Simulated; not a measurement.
**Hf: single points about a listed cell**

How do energy, forces, pressure and gap of Hf change under random distortions, swapped elements? Each case is one self-consistent run.

Method: DFT PBE, scalar-relativistic, plane waves, PAW.

### Step 1. The structure to begin with

The structure is cubic, space group Im-3m (No. 229). The conventional cell has a = 3.610 Å, b = 3.610 Å, c = 3.610 Å, α = 90.00°, β = 90.00°, γ = 90.00°. Hf (site symmetry m-3m) has 8 Hf at 3.13 Å as nearest neighbours.

Structure file:

```cif
data_structure
_symmetry_space_group_name_H-M 'Im-3m'
_symmetry_Int_Tables_number 229
_cell_length_a 3.6100
_cell_length_b 3.6100
_cell_length_c 3.6100
_cell_angle_alpha 90.000
_cell_angle_beta 90.000
_cell_angle_gamma 90.000
_cell_volume 47.05
loop_
_atom_site_label
_atom_site_type_symbol
_atom_site_symmetry_multiplicity
_atom_site_Wyckoff_symbol
_atom_site_fract_x
_atom_site_fract_y
_atom_site_fract_z
_atom_site_occupancy
Hf1 Hf 2 a 0.00000 0.00000 0.00000 1
```

The structure comes from the Crystallography Open Database.

### Step 2. One element swapped, cell strained: Hf → Ti, first probe

Against the listed cell: Ti takes all sites of Hf, and lengths are scaled by 0.949 as a first guess of the size; strain xx, yy, zz, yz, xz, xy = +3.2, +3.2, +3.2, +0.0, +0.0, +0.0 %.

input.yaml

```yaml
crystal:
  lattice:
    - [-1.7664815063, 1.7664815063, 1.7664815063]
    - [1.7664815063, -1.7664815063, 1.7664815063]
    - [1.7664815063, 1.7664815063, -1.7664815063]
  atoms:
    - { symbol: Ti, position: [0.0, 0.0, 0.0] }
basis:
  ecutwfc: 420
kpoints:
  mp_grid: { grid: [8, 8, 8] }
hamiltonian:
  xc: pbe
scf:
  occupations: { method: gaussian, width: 0.1 }
output:
  forces: true
  stress: true
  eigenvalues: true
```

Command:

```sh
$ dft run input.yaml --threads 1 --pin off --max-ram 1331MiB --backend cpu --events-out ev --progress --plain --runs-dir out
```

Standard output:

```text
[... 30 lines left out ...]
SCF 1 converged in 6 iterations: F = -2499.254039 eV  dr2 = 3.64e-13
SCF converged after 6 iterations
Free energy (F): -2499.254039 eV
Harris-Foulkes:  -2499.254039 eV  (|F-HF|=9.09e-13)
Internal energy: -2499.235517 eV  (E = F + TS)
E sigma→0 (E₀):  -2499.244778 eV
Entropy (-TS):   -0.018522 eV (-18.522 meV/atom)
Fermi energy:    9.805790 eV
--- Per-component energies (eV) ---
  E_band       = -200.078737
  E_kinetic    = 267.340311
  E_local      = -942.324616  (includes V_loc(G=0)·N_el)
  E_nonlocal   = 8.383667
  E_hartree    = 377.948974
  E_xc         = -95.479089
  E_vxc        = -119.243578  (∫ρ·V_xc dr)
  E_paw        = -1047.144553  (= ΣΔE_a)
  E_vpaw       = -170.132579  (= ΣTr[D̂ρ^β])
  E_aug_tail   = 0.000119  (compensation charges beyond the density's cutoff)
  E_ewald      = -1067.960331
  E_smearing   = -0.018522  (= −TS)
  E_closure    = 0.000000  (closes the sum)
  Σ components = -2499.254039   (vs F -2499.254039, Δ=0.00e0)
--- Forces (eV/Å), atoms counted from 1 ---
  atom   1  Ti    -0.00000000    -0.00000000    -0.00000000
  max |Σ_I F_I| component: 2.36e-32 eV/Å
--- Stress (GPa, compression-positive) ---
      -16.876638      -0.000000      -0.000000
       -0.000000     -16.876638      -0.000000
       -0.000000      -0.000000     -16.876638
  P = ⅓ Tr σ = -16.8766 GPa (-168.766 kbar)
--- Band table (eV; the first three rows and the last of 29) ---
  k-point 0: bands = ["-47.1815", "-23.2355", "-23.2355", "-23.2355", "4.4174", "10.5623", "10.5623", "10.5623", "11.8639", "11.8639"]
  k-point 1: bands = ["-47.1744", "-23.2807", "-23.2503", "-23.2355", "4.8442", "10.4009", "10.4988", "10.8391", "11.7135", "11.8768"]
  k-point 2: bands = ["-47.1574", "-23.3883", "-23.2859", "-23.2356", "6.0030", "10.0358", "10.1764", "11.5811", "11.6505", "11.9325"]
  k-point 28: bands = ["-47.0978", "-23.4513", "-23.4513", "-23.4513", "8.3542", "8.3542", "12.6714", "12.6714", "12.6714", "16.4819"]
```

Run time: 1.2 s. Hardware: 1 thread of an x86-64 CPU, shared host; peak memory 0.29 GiB.

### Step 3. Substitution of an element, cell strained: Hf → Ti

input.yaml, as its differences from that of step 2:

```diff
@@ -10,3 +10,3 @@
 kpoints:
-  mp_grid: { grid: [8, 8, 8] }
+  mp_grid: { grid: [16, 16, 16] }
 hamiltonian:
```

Command:

```sh
$ dft run input.yaml --threads 1 --pin off --max-ram 1331MiB --backend cpu --events-out ev --progress --plain --runs-dir out
```

Standard output:

```text
Warning: RAYON_NUM_THREADS=1 ignored (pool sized by the plan → 1); use --threads N
Engine: dft, x86_64-unknown-linux-gnu
Pseudopotentials: kind: paw
Pseudopotential: Ti, paw, valence charge 12, recommended cutoff 420 eV (normal), Ti.paw
Functional definition: PBE
  parameter kappa = 0.804
  parameter beta = 0.06672455060314922
  exchange = pbe_x(kappa = kappa, mu = beta*pi^2/3)
  correlation = pbe_c(beta = beta)
Crystal: 1 atoms, lattice volume = 22.049 Å³
Basis set: ecut = 420 eV, 429 PW (Γ), exchange–correlation on 48×48×48 points (8 copies of the dense FFT grid, shifted against one another)
Bands: 10, of which v1, the nominal top of the filled ones, is band 6 counted from 1 (5 counted from 0)
Symmetry: 48 space group operations
Space group: Im-3m (ITA 229), of the structure as read, at distance tolerance 2.8e-5 Å
k-points: 145 of 4096
Non-local potential: Ti, projectors of the file, l = 0: 3, l = 1: 2, l = 2: 3, l = 3: 1
PAW form: soft (Blöchl's): semilocal exchange-correlation on the pseudo side does not see the compensation charge
PAW one-centre angular grid: Ti, 590 points (default); XC on 64 Gauss nodes
Initial density: superposition of atomic densities (neutral atoms: chi_scale 0, normalization atom), corrected by the library's trained network
Initial wavefunctions: pseudopotential atomic-orbital guess
Functional: x = pbe(κ = 0.804, μ = 0.2195149727645171), c = pbe(β = 0.06672455060314922)
SCF iter   1: F=—  HF=-2499.256827 eV  |F-HF|=—  |Δ(HF+E_count)|=         —  Δρ=1.66e-3  dr2=4.62e-4  ethr=1.77e-3  ⟨swp⟩=4.4  Hψ=7810  notcnv=0
preconditioner: auto → none  [metal: Δε(μ)=0.023 eV  Ē_g=3.207 eV  σ=0.100 eV  W_gap=0.13  n_scr=0 (ndim 8)  ℏωp=15.8 eV  f_vac=0.000  D(μ)=3.30/eV (n_scr^D=54)]
SCF iter   2: F=—  HF=-2499.256601 eV  |F-HF|=—  |Δ(HF+E_count)|=   2.26e-4  Δρ=6.67e-4  dr2=3.44e-5  ethr=3.85e-6  ⟨swp⟩=1.2  Hψ=2666  notcnv=0
SCF iter   3: F=—  HF=-2499.256632 eV  |F-HF|=—  |Δ(HF+E_count)|=   3.10e-5  Δρ=2.06e-4  dr2=3.63e-6  ethr=2.87e-7  ⟨swp⟩=1.9  Hψ=1711  notcnv=0
iter 4 did not close the SCF: its close was put off for the readings that it lacked (scf_convergence_deferred on its scf_iter line)
SCF iter   4: F=-2499.256636 eV  HF=-2499.256636 eV  |F-HF|=8.06e-9  |Δ(HF+E_count)|=   3.45e-6  Δρ=1.30e-5  dr2=1.27e-8  ethr=3.02e-8  ⟨swp⟩=2.0  Hψ=1725  notcnv=0
iter 5 did not close the SCF: its close was put off for the readings that it lacked (scf_convergence_deferred on its scf_iter line)
SCF iter   5: F=-2499.256636 eV  HF=-2499.256636 eV  |F-HF|=6.91e-10  |Δ(HF+E_count)|=   1.23e-8  Δρ=1.98e-6  dr2=9.76e-10  ethr=1.06e-10  ⟨swp⟩=2.1  Hψ=2223  notcnv=0
SCF iter   6: F=-2499.256636 eV  HF=-2499.256636 eV  |F-HF|=1.23e-11  |Δ(HF+E_count)|=  1.52e-10  Δρ=2.59e-7  dr2=1.64e-11  ethr=8.13e-12  ⟨swp⟩=1.2  Hψ=3847  notcnv=0
SCF 1 converged in 6 iterations: F = -2499.256636 eV  dr2 = 1.64e-11
SCF converged after 6 iterations
Free energy (F): -2499.256636 eV
Harris-Foulkes:  -2499.256636 eV  (|F-HF|=1.23e-11)
Internal energy: -2499.240143 eV  (E = F + TS)
E sigma→0 (E₀):  -2499.248389 eV
Entropy (-TS):   -0.016493 eV (-16.493 meV/atom)
Fermi energy:    9.788590 eV
--- Per-component energies (eV) ---
  E_band       = -200.248551
  E_kinetic    = 267.277987
  E_local      = -942.061546  (includes V_loc(G=0)·N_el)
  E_nonlocal   = 8.333480
  E_hartree    = 377.759698
  E_xc         = -95.476008
  E_vxc        = -119.239189  (∫ρ·V_xc dr)
  E_paw        = -1047.113543  (= ΣΔE_a)
  E_vpaw       = -170.078954  (= ΣTr[D̂ρ^β])
  E_aug_tail   = 0.000119  (compensation charges beyond the density's cutoff)
  E_ewald      = -1067.960331
  E_smearing   = -0.016493  (= −TS)
  E_closure    = 0.000000  (closes the sum)
  Σ components = -2499.256636   (vs F -2499.256636, Δ=0.00e0)
--- Forces (eV/Å), atoms counted from 1 ---
  atom   1  Ti    -0.00000000     0.00000000    -0.00000000
  max |Σ_I F_I| component: 1.44e-32 eV/Å
--- Stress (GPa, compression-positive) ---
      -16.806380       0.000000      -0.000000
       -0.000000     -16.806380      -0.000000
        0.000000      -0.000000     -16.806380
  P = ⅓ Tr σ = -16.8064 GPa (-168.064 kbar)
--- Band table (eV; the first three rows and the last of 145) ---
  k-point 0: bands = ["-47.1999", "-23.2530", "-23.2530", "-23.2530", "4.4165", "10.5500", "10.5500", "10.5500", "11.8507", "11.8507"]
  k-point 1: bands = ["-47.1981", "-23.2647", "-23.2568", "-23.2530", "4.5249", "10.5076", "10.5390", "10.6205", "11.8035", "11.8535"]
  k-point 2: bands = ["-47.1929", "-23.2980", "-23.2678", "-23.2530", "4.8432", "10.3890", "10.4869", "10.8266", "11.7005", "11.8636"]
  k-point 144: bands = ["-47.1163", "-23.4685", "-23.4685", "-23.4685", "8.3470", "8.3470", "12.6565", "12.6565", "12.6565", "16.4799"]
```

Wall time 3.4 s (1 thread of an x86-64 CPU, shared host); peak memory 0.34 GiB.

### Step 4. A random distortion, cell strained

What differs from the listed cell: strain xx, yy, zz, yz, xz, xy = -1.2, -1.5, +0.1, -0.2, +0.1, +0.1 %.

input.yaml

```yaml
crystal:
  lattice:
    - [-1.78151695, 1.7730515, 1.8032311]
    - [1.78382735, -1.7791524, 1.8116424]
    - [1.78346635, 1.7811018, -1.809332]
  atoms:
    - { symbol: Hf, position: [0.0, 0.0, 0.0] }
basis:
  ecutwfc: 420
kpoints:
  mp_grid: { grid: [14, 14, 14] }
hamiltonian:
  xc: pbe
scf:
  occupations: { method: gaussian, width: 0.1 }
output:
  forces: true
  stress: true
  eigenvalues: true
```

Command:

```sh
$ dft run input.yaml --threads 1 --pin off --max-ram 1331MiB --backend cpu --events-out ev --progress --plain --runs-dir out
```

Standard output:

```text
Warning: RAYON_NUM_THREADS=1 ignored (pool sized by the plan → 1); use --threads N
[... 2 set-up lines as earlier in the session ...]
Pseudopotential: Hf, paw, valence charge 26, recommended cutoff 420 eV (normal), Hf.paw
[... 5 set-up lines as earlier in the session ...]
Crystal: 1 atoms, lattice volume = 22.916 Å³
Basis set: ecut = 420 eV, 431 PW (Γ), exchange–correlation on 48×48×48 points (8 copies of the dense FFT grid, shifted against one another)
Bands: 17, of which v1, the nominal top of the filled ones, is band 13 counted from 1 (12 counted from 0)
Symmetry: 2 space group operations
Space group: P-1 (ITA 2), of the structure as read, at distance tolerance 2.8e-5 Å
k-points: 1376 of 2744
Non-local potential: Hf, projectors of the file, l = 0: 3, l = 1: 2, l = 2: 2, l = 3: 3
[... 1 set-up line as earlier in the session ...]
PAW one-centre angular grid: Hf, 590 points (default); XC on 64 Gauss nodes
[... 3 set-up lines as earlier in the session ...]
SCF iter   1: F=—  HF=-15721.182430 eV  |F-HF|=—  |Δ(HF+E_count)|=         —  Δρ=2.30e-3  dr2=5.55e-4  ethr=1.77e-3  ⟨swp⟩=4.7  Hψ=98290  notcnv=0
preconditioner: auto → Kerker (q_TF=auto, 2.786 Å⁻¹)  [metal: Δε(μ)=0.001 eV  Ē_g=18.422 eV  σ=0.100 eV  W_gap=0.00  n_scr=12 (ndim 8)  ℏωp=38.0 eV  f_vac=0.000  D(μ)=2.15/eV (n_scr^D=18)]
SCF iter   2: F=—  HF=-15721.182321 eV  |F-HF|=—  |Δ(HF+E_count)|=   1.09e-4  Δρ=1.36e-3  dr2=2.17e-4  ethr=2.13e-6  ⟨swp⟩=2.6  Hψ=51218  notcnv=0
SCF iter   3: F=—  HF=-15721.182326 eV  |F-HF|=—  |Δ(HF+E_count)|=   4.43e-6  Δρ=2.11e-4  dr2=7.42e-6  ethr=8.35e-7  ⟨swp⟩=1.9  Hψ=26091  notcnv=0
SCF iter   4: F=—  HF=-15721.182326 eV  |F-HF|=—  |Δ(HF+E_count)|=   5.92e-7  Δρ=1.28e-4  dr2=2.45e-6  ethr=2.85e-8  ⟨swp⟩=2.0  Hψ=39884  notcnv=0
SCF iter   5: F=—  HF=-15721.182325 eV  |F-HF|=—  |Δ(HF+E_count)|=   1.20e-6  Δρ=3.35e-5  dr2=1.42e-7  ethr=9.41e-9  ⟨swp⟩=2.0  Hψ=39399  notcnv=0
SCF iter   6: F=-15721.182325 eV  HF=-15721.182325 eV  |F-HF|=9.97e-10  |Δ(HF+E_count)|=   1.43e-7  Δρ=7.59e-6  dr2=1.30e-8  ethr=3.85e-10  ⟨swp⟩=5.5  Hψ=98725  notcnv=0
SCF 1 converged in 6 iterations: F = -15721.182325 eV  dr2 = 1.30e-8
SCF converged after 6 iterations
Free energy (F): -15721.182325 eV
Harris-Foulkes:  -15721.182325 eV  (|F-HF|=9.97e-10)
Internal energy: -15721.171593 eV  (E = F + TS)
E sigma→0 (E₀):  -15721.176959 eV
Entropy (-TS):   -0.010732 eV (-10.732 meV/atom)
Fermi energy:    19.034547 eV
--- Per-component energies (eV) ---
  E_band       = 22.067931
  E_kinetic    = 423.632521
  E_local      = -5133.285856  (includes V_loc(G=0)·N_el)
  E_nonlocal   = -1244.556623
  E_hartree    = 2409.643633
  E_xc         = -299.730817
  E_vxc        = -265.718908  (∫ρ·V_xc dr)
  E_paw        = -6927.460027  (= ΣΔE_a)
  E_vpaw       = 1422.718455  (= ΣTr[D̂ρ^β])
  E_aug_tail   = -0.000001  (compensation charges beyond the density's cutoff)
  E_ewald      = -4949.414424
  E_smearing   = -0.010732  (= −TS)
  E_closure    = -0.000000  (closes the sum)
  Σ components = -15721.182325   (vs F -15721.182325, Δ=0.00e0)
--- Forces (eV/Å), atoms counted from 1 ---
  atom   1  Hf     0.00000000     0.00000000     0.00000000
  max |Σ_I F_I| component: 0.00e0 eV/Å
--- Stress (GPa, compression-positive) ---
       -2.837926      -0.052495      -0.065893
       -0.052495      -3.096948       0.167749
       -0.065893       0.167749      -2.037274
  P = ⅓ Tr σ = -2.6574 GPa (-26.574 kbar)
--- Band table (eV; the first three rows and the last of 1376) ---
  k-point 0: bands = ["-42.5651", "-10.8601", "-10.8584", "-10.8548", "7.4678", "7.4685", "7.4691", "7.5346", "7.5367", "7.5372", "7.5635", "12.0944", "20.4710", "20.5174", "20.6604", "23.1451", "23.3736"]
  k-point 1: bands = ["-42.5621", "-10.8984", "-10.8706", "-10.8573", "7.4696", "7.4703", "7.4714", "7.5339", "7.5346", "7.5361", "7.5603", "12.2792", "20.3534", "20.6003", "20.6882", "23.1387", "23.1863"]
  k-point 2: bands = ["-42.5537", "-11.0082", "-10.9060", "-10.8589", "7.4727", "7.4772", "7.4783", "7.5284", "7.5305", "7.5337", "7.5530", "12.8094", "20.0120", "20.3519", "21.2256", "22.8592", "23.1937"]
  k-point 1375: bands = ["-42.4581", "-11.4060", "-11.3855", "-11.3788", "7.4519", "7.4978", "7.4980", "7.4988", "7.5430", "7.5434", "7.5447", "16.5505", "16.5916", "25.5932", "25.6459", "25.6810", "25.8480"]
```

It took 47 s on 1 thread of an x86-64 CPU, shared host; peak memory 0.74 GiB.

### Step 5. A run with other settings

input.yaml

```yaml
crystal:
  lattice:
    - [-1.42521356, 1.4184412, 1.44258488]
    - [1.42706188, -1.42332192, 1.44931392]
    - [1.42677308, 1.42488144, -1.4474656]
  atoms:
    - { symbol: Hf, position: [0.0, 0.0, 0.0] }
basis:
  ecutwfc: 420
kpoints:
  mp_grid: { grid: [14, 14, 14] }
hamiltonian:
  xc: pbe
scf:
  occupations: { method: gaussian, width: 0.1 }
  max_iter: 100
output:
  forces: true
  eigenvalues: true
  stress: true
```

Command:

```sh
$ dft run input.yaml --threads 1 --pin off --max-ram 1331MiB --backend cpu --events-out ev --progress --plain --runs-dir out
```

Standard output:

```text
Warning: RAYON_NUM_THREADS=1 ignored (pool sized by the plan → 1); use --threads N
[... 8 set-up lines as earlier in the session ...]
Crystal: 1 atoms, lattice volume = 11.733 Å³
Basis set: ecut = 420 eV, 225 PW (Γ), exchange–correlation on 36×36×36 points (8 copies of the dense FFT grid, shifted against one another)
Bands: 17, of which v1, the nominal top of the filled ones, is band 13 counted from 1 (12 counted from 0)
[... 1 set-up line as earlier in the session ...]
Space group: P-1 (ITA 2), of the structure as read, at distance tolerance 2.3e-5 Å
k-points: 1376 of 2744
[... 6 set-up lines as earlier in the session ...]
SCF iter   1: F=—  HF=-15717.366801 eV  |F-HF|=—  |Δ(HF+E_count)|=         —  Δρ=2.50e-2  dr2=3.38e-2  ethr=1.77e-3  ⟨swp⟩=5.3  Hψ=115468  notcnv=0
preconditioner: auto → none  [metal: Δε(μ)=0.004 eV  Ē_g=21.321 eV  σ=0.100 eV  W_gap=0.02  n_scr=8 (ndim 8)  ℏωp=53.1 eV  f_vac=0.000  D(μ)=0.50/eV (n_scr^D=0)  sad-step TF]
SCF iter   2: F=—  HF=-15717.356114 eV  |F-HF|=—  |Δ(HF+E_count)|=   1.07e-2  Δρ=1.08e-2  dr2=5.00e-3  ethr=1.30e-4  ⟨swp⟩=2.0  Hψ=52497  notcnv=0  defer=39
SCF iter   3: F=—  HF=-15717.354639 eV  |F-HF|=—  |Δ(HF+E_count)|=   1.48e-3  Δρ=5.88e-3  dr2=1.50e-3  ethr=1.92e-5  ⟨swp⟩=2.1  Hψ=34472  notcnv=0  defer=39
SCF iter   4: F=—  HF=-15717.354186 eV  |F-HF|=—  |Δ(HF+E_count)|=   4.53e-4  Δρ=2.52e-3  dr2=2.85e-4  ethr=5.78e-6  ⟨swp⟩=1.3  Hψ=24983  notcnv=0  defer=39
SCF iter   5: F=—  HF=-15717.354100 eV  |F-HF|=—  |Δ(HF+E_count)|=   8.63e-5  Δρ=5.41e-4  dr2=1.26e-5  ethr=1.09e-6  ⟨swp⟩=2.4  Hψ=38564  notcnv=0  defer=39
SCF iter   6: F=—  HF=-15717.354102 eV  |F-HF|=—  |Δ(HF+E_count)|=   2.53e-6  Δρ=7.35e-5  dr2=2.66e-7  ethr=4.86e-8  ⟨swp⟩=2.4  Hψ=41480  notcnv=0  defer=39
SCF iter   7: F=-15717.354102 eV  HF=-15717.354102 eV  |F-HF|=1.90e-9  |Δ(HF+E_count)|=   2.07e-8  Δρ=6.47e-6  dr2=2.58e-9  ethr=3.85e-10  ⟨swp⟩=7.4  Hψ=131469  notcnv=0
SCF 1 converged in 7 iterations: F = -15717.354102 eV  dr2 = 2.58e-9
SCF converged after 7 iterations
Free energy (F): -15717.354102 eV
Harris-Foulkes:  -15717.354102 eV  (|F-HF|=1.90e-9)
Internal energy: -15717.351635 eV  (E = F + TS)
E sigma→0 (E₀):  -15717.352869 eV
Entropy (-TS):   -0.002467 eV (-2.467 meV/atom)
Fermi energy:    38.594202 eV
--- Per-component energies (eV) ---
  E_band       = 541.577202
  E_kinetic    = 461.282570
  E_local      = -3206.253989  (includes V_loc(G=0)·N_el)
  E_nonlocal   = -1240.218907
  E_hartree    = 1703.328059
  E_xc         = -312.038491
  E_vxc        = -282.174086  (∫ρ·V_xc dr)
  E_paw        = -6936.682847  (= ΣΔE_a)
  E_vpaw       = 1402.281374  (= ΣTr[D̂ρ^β])
  E_aug_tail   = -0.000001  (compensation charges beyond the density's cutoff)
  E_ewald      = -6186.768029
  E_smearing   = -0.002467  (= −TS)
  E_closure    = -0.000000  (closes the sum)
  Σ components = -15717.354102   (vs F -15717.354102, Δ=0.00e0)
--- Forces (eV/Å), atoms counted from 1 ---
  atom   1  Hf     0.00000000     0.00000000     0.00000000
  max |Σ_I F_I| component: 0.00e0 eV/Å
--- Stress (GPa, compression-positive) ---
      192.791359      -0.261217      -0.330329
       -0.261217     193.102731       0.887779
       -0.330329       0.887780     190.356885
  P = ⅓ Tr σ = 192.0837 GPa (1920.837 kbar)
--- Band table (eV; the first three rows and the last of 1376) ---
  k-point 0: bands = ["-22.9605", "10.9043", "10.9182", "10.9376", "27.6467", "27.6600", "27.6636", "28.1119", "28.1257", "28.1292", "28.2826", "30.5871", "39.8019", "39.8924", "40.1850", "44.7411", "45.2484"]
  k-point 1: bands = ["-22.9180", "10.5950", "10.8264", "10.9198", "27.6621", "27.6677", "27.6724", "28.1044", "28.1099", "28.1211", "28.2603", "31.0465", "39.5329", "40.0881", "40.3084", "44.6702", "44.7780"]
  k-point 2: bands = ["-22.7975", "9.7500", "10.5884", "10.8927", "27.6867", "27.7021", "27.7068", "28.0653", "28.0740", "28.1038", "28.2176", "32.2010", "38.7806", "39.7002", "41.5884", "44.0845", "44.8079"]
  k-point 1375: bands = ["-21.4488", "7.4597", "7.5918", "7.6317", "27.6528", "27.9185", "27.9193", "27.9213", "28.1692", "28.1694", "28.1702", "31.5289", "31.6214", "51.1436", "51.2674", "51.3535", "53.3624"]
```

It took 38 s on 1 thread of an x86-64 CPU, shared host; peak memory 0.58 GiB.

### Step 6. A look at that input

This run ends as converged. It gives a pressure of 192 GPa, far from the sound run.

All distances are much too short, so cores begin to overlap. The shortest distance in the input is 2.47 Å.

Remedy: use the intended lattice or bond lengths.

| run | ending | energy change | pressure (GPa) | gap (eV) | force (eV/Å) | cycles | time |
| --- | --- | --- | --- | --- | --- | --- | --- |
| step 4 | converged | 0 | -2.7 | 0.00 | 0.00 | 6 | 47 s |
| altered | converged | +3.83 eV/atom | 192.1 | 0.00 | 0.00 | 7 | 38 s |

Changing the structure moves the energy by +3.83 eV/atom, and the pressure goes from -2.7 to 192.1 GPa. Cost: 7 SCF cycles against 6.

(Part 1 of 2 ends here.)
